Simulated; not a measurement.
# GeC (singlet): correlated methods under varied settings at distance Ge1–C2 = 1.913 Å, part 2 of 2

Gaussian basis; the settings change from run to run. Earlier steps stand in the parts before.

### Step 9. CCSDT(Q) on RHF/6-31G

Input file in.yaml:

```yaml
crystal:
  periodic: [false, false, false]
  atoms:
    - {symbol: Ge, position_ang: [0.000000, 0.000000, 0.000000]}
    - {symbol: C, position_ang: [0.000000, 0.000000, 1.912799]}
basis:
  gaussian: {orbitals: 6-31G}
magnetization: {spin_polarized: false}
correlation: {method: ccsdt_q, electrons: outside_noble_gas, diis_vectors: 12}
scf: {omitted_lower_state_checks: [cluster_reference]}
```

Started as:

```sh
dft run in.yaml --threads 1 --pin off --events-out ev --progress --plain --max-ram 2393MiB
```

What it wrote:

```text
Functional definition: HF
  name "HF"
  cite "Fock, Z. Phys. 61, 126 (1930) doi:10.1007/BF01340294"
  parent pbe
  exchange = exact_x
  correlation = 0
these checks for a lower state are left out or cut short: cluster_reference
630 factors; integrals over basis functions are off by at most 6.4e-8 eV
mean field evaluation 1: about -57486.0071 eV, gradient 1.3e1 eV
mean field evaluation 2: about -57486.0440 eV, gradient 1.3e1 eV
mean field evaluation 4: about -57486.7974 eV, gradient 1.8e0 eV
mean field evaluation 8: about -57486.8548 eV, gradient 1.5e-1 eV
mean field evaluation 16: about -57486.9740 eV, gradient 1.1e0 eV
mean field evaluation 32: about -57486.0071 eV, gradient 1.3e1 eV
mean field evaluation 64: about -57486.3105 eV, gradient 1.6e1 eV
mean field evaluation 96: about -57486.8552 eV, gradient 2.8e-6 eV
mean field evaluation 128: about -57487.1535 eV, gradient 2.2e0 eV
mean field -57488.10004802 eV, -2112.6487099309 hartree, gradient 1.4e-6 eV, S^2 0.000000; 10 other end points of the search recorded, 0 dependent functions left out; unrestricted orbitals would lower it
15 core orbitals not correlated: weight in the atoms' cores, before any rotation towards them, 0.998 or more for the frozen orbitals, at most 0.002 for the correlated occupied ones
reference -57488.10004802 eV, -2112.6487099309 hartree; 4, 4 occupied and 19, 19 virtual orbitals, 630 factors
second order -3.11772376 eV of doubles, -0.00000000 eV of singles
cycle   1  -3.47080017 eV  change   -3.5e-1 eV  update   9.1e-2
cycle   2  -3.84246431 eV  change   -3.7e-1 eV  update   4.6e-2
cycle   3  -3.96989155 eV  change   -1.3e-1 eV  update   2.4e-2
cycle   4  -3.97508324 eV  change   -5.2e-3 eV  update   1.3e-2
cycle   5  -3.98496666 eV  change   -9.9e-3 eV  update   1.1e-2
cycle   6  -3.98820795 eV  change   -3.2e-3 eV  update   1.0e-2
cycle   7  -3.99109080 eV  change   -2.9e-3 eV  update   9.8e-3
cycle   8  -3.99091667 eV  change    1.7e-4 eV  update   1.0e-2
cycle   9  -3.98734712 eV  change    3.6e-3 eV  update   9.9e-3
cycle  10  -3.97621677 eV  change    1.1e-2 eV  update   9.8e-3
cycle  11  -3.96564717 eV  change    1.1e-2 eV  update   9.2e-3
cycle  12  -3.95742090 eV  change    8.2e-3 eV  update   8.5e-3
cycle  13  -3.95496018 eV  change    2.5e-3 eV  update   8.0e-3
cycle  14  -3.95797786 eV  change   -3.0e-3 eV  update   7.7e-3
cycle  15  -3.96275679 eV  change   -4.8e-3 eV  update   7.4e-3
cycle  16  -3.97340515 eV  change   -1.1e-2 eV  update   6.6e-3
cycle  17  -3.97498436 eV  change   -1.6e-3 eV  update   5.2e-3
cycle  18  -3.97872063 eV  change   -3.7e-3 eV  update   3.7e-3
cycle  19  -3.98164510 eV  change   -2.9e-3 eV  update   2.4e-3
cycle  20  -3.97877693 eV  change    2.9e-3 eV  update   1.2e-3
cycle  21  -3.97990826 eV  change   -1.1e-3 eV  update   6.6e-4
cycle  22  -3.98041252 eV  change   -5.0e-4 eV  update   4.1e-4
cycle  23  -3.98105788 eV  change   -6.5e-4 eV  update   2.7e-4
cycle  24  -3.98100451 eV  change    5.3e-5 eV  update   1.1e-4
cycle  25  -3.98101546 eV  change   -1.1e-5 eV  update   6.4e-5
cycle  26  -3.98103995 eV  change   -2.4e-5 eV  update   3.0e-5
cycle  27  -3.98104500 eV  change   -5.0e-6 eV  update   1.4e-5
cycle  28  -3.98104603 eV  change   -1.0e-6 eV  update   7.8e-6
cycle  29  -3.98105073 eV  change   -4.7e-6 eV  update   3.6e-6
cycle  30  -3.98105495 eV  change   -4.2e-6 eV  update   2.0e-6
cycle  31  -3.98105542 eV  change   -4.6e-7 eV  update   1.1e-6
cycle  32  -3.98105408 eV  change    1.3e-6 eV  update   7.1e-7
cycle  33  -3.98105382 eV  change    2.5e-7 eV  update   3.6e-7
perturbative correction -0.08110948 eV, -0.0029807184 hartree
WARN: the results are in doubt because among natural orbitals full CI differs from the method by -0.504 eV
Total energy: -57492.16221132 eV, -2112.7979916789 hartree
In doubt: among natural orbitals full CI differs from the method by -0.504 eV
Checks for a lower state left out: cluster_reference
```

It took 6.5 s on 1 thread of AMD EPYC 7R43, shared host.

From the report: correlation -4.0622 eV; T1 0.017; largest double amplitude 0.60. The program marks this result as in doubt; its last lines say why.

### Step 10. MP2 on RHF/def2-SVPD

Input file in.yaml:

```yaml
crystal:
  periodic: [false, false, false]
  atoms:
    - {symbol: Ge, position_ang: [0.000000, 0.000000, 0.000000]}
    - {symbol: C, position_ang: [0.000000, 0.000000, 1.912799]}
basis:
  gaussian: {orbitals: def2-SVPD, point_charges: [{charge: 0.50, position_ang: [3.568, 0.859, 0.364]}]}
magnetization: {spin_polarized: false}
correlation: {method: mp2, electrons: all}
accuracy: high
```

Same command.

What it wrote:

```text
Functional definition: HF
  name "HF"
  cite "Fock, Z. Phys. 61, 126 (1930) doi:10.1007/BF01340294"
  parent pbe
  exchange = exact_x
  correlation = 0
1020 factors; integrals over basis functions are off by at most 4.3e-9 eV
mean field evaluation 1: about -57487.0332 eV, gradient 1.6e1 eV
mean field evaluation 2: about -57487.1138 eV, gradient 1.6e1 eV
mean field evaluation 4: about -57488.1953 eV, gradient 2.1e0 eV
mean field evaluation 8: about -57488.3539 eV, gradient 1.0e0 eV
mean field evaluation 16: about -57489.5284 eV, gradient 3.6e-2 eV
mean field evaluation 32: about -57489.8271 eV, gradient 5.8e-9 eV
mean field evaluation 64: about -57489.5120 eV, gradient 5.9e-1 eV
mean field evaluation 96: about -57489.5926 eV, gradient 5.3e-1 eV
mean field evaluation 128: about -57489.5986 eV, gradient 5.6e-1 eV
mean field evaluation 160: about -57488.2021 eV, gradient 3.5e-5 eV
mean field -57489.82710977 eV, -2112.7121782796 hartree, gradient 3.4e-8 eV, S^2 0.000000; 11 other end points of the search recorded, 0 dependent functions left out; unrestricted orbitals would lower it
mean field evaluation 192: about -57489.9800 eV, gradient 1.2e1 eV
unrestricted determinant -57491.17629493 eV, -2112.7617599199 hartree, S^2 1.7059
reference -57489.82710977 eV, -2112.7121782796 hartree; 19, 19 occupied and 39, 39 virtual orbitals, 1020 factors
second order -9.47382488 eV of doubles, -0.00000000 eV of singles
Total energy: -57499.30093465 eV, -2113.0603349224 hartree
```

It took 11 s on 1 thread of AMD EPYC 7R43, shared host.

### Step 11. All runs side by side

Where basis and cores are those of an earlier FCI/6-31G run (-57492.7824 eV), and the state is the same kind, the miss against it is given. † marks a result that the program doubts.

```
                                       level         correlated  functions  energy (eV)  from FCI (meV)    time
    MP2 on UHF/6-31G (beside a point charge)            valence         38  -57495.8761                   2.3 s
                            MP2 on RHF/6-31G            valence         38  -57495.5099                   3.3 s
  CASCI(8,5)/STO-3G (mean of several states)                            23  -56840.8296                  0.94 s
                         MRCISD+Q(6,4)/6-31G  outside noble gas         38  -57492.0954           687.0   7.5 s
                         NEVPT2(4,2)/6-31G †            valence         38  -57495.1634                     2 s
                      BCCD on RHF/def2-mTZVP  outside noble gas         55  -57503.5257                    22 s
                                  CISD/6-31G  outside noble gas         38  -57491.6376          1144.7   2.4 s
                     CCSDT(Q) on RHF/6-31G †  outside noble gas         38  -57492.1622           620.2   6.5 s
MP2 on RHF/def2-SVPD (beside a point charge)                all         58  -57499.3009                    11 s
```

### Step 12. Summary of results

What follows sums up all 2 parts.

| quantity | value |
| --- | --- |
| runs | 9 |
| quickest | CASCI(8,5)/STO-3G (mean of several states), 0.94 s |
| slowest | BCCD on RHF/def2-mTZVP, 22 s |

**Reading.** Total energies in different bases, with other cores or another treatment of relativity can't be set against each other. BCCD on RHF/def2-mTZVP took 23 times as long as CASCI(8,5)/STO-3G (mean of several states); the jobs differ in more than the method. Among the correlated runs with a miss given, it spans +620 to +1145 meV.
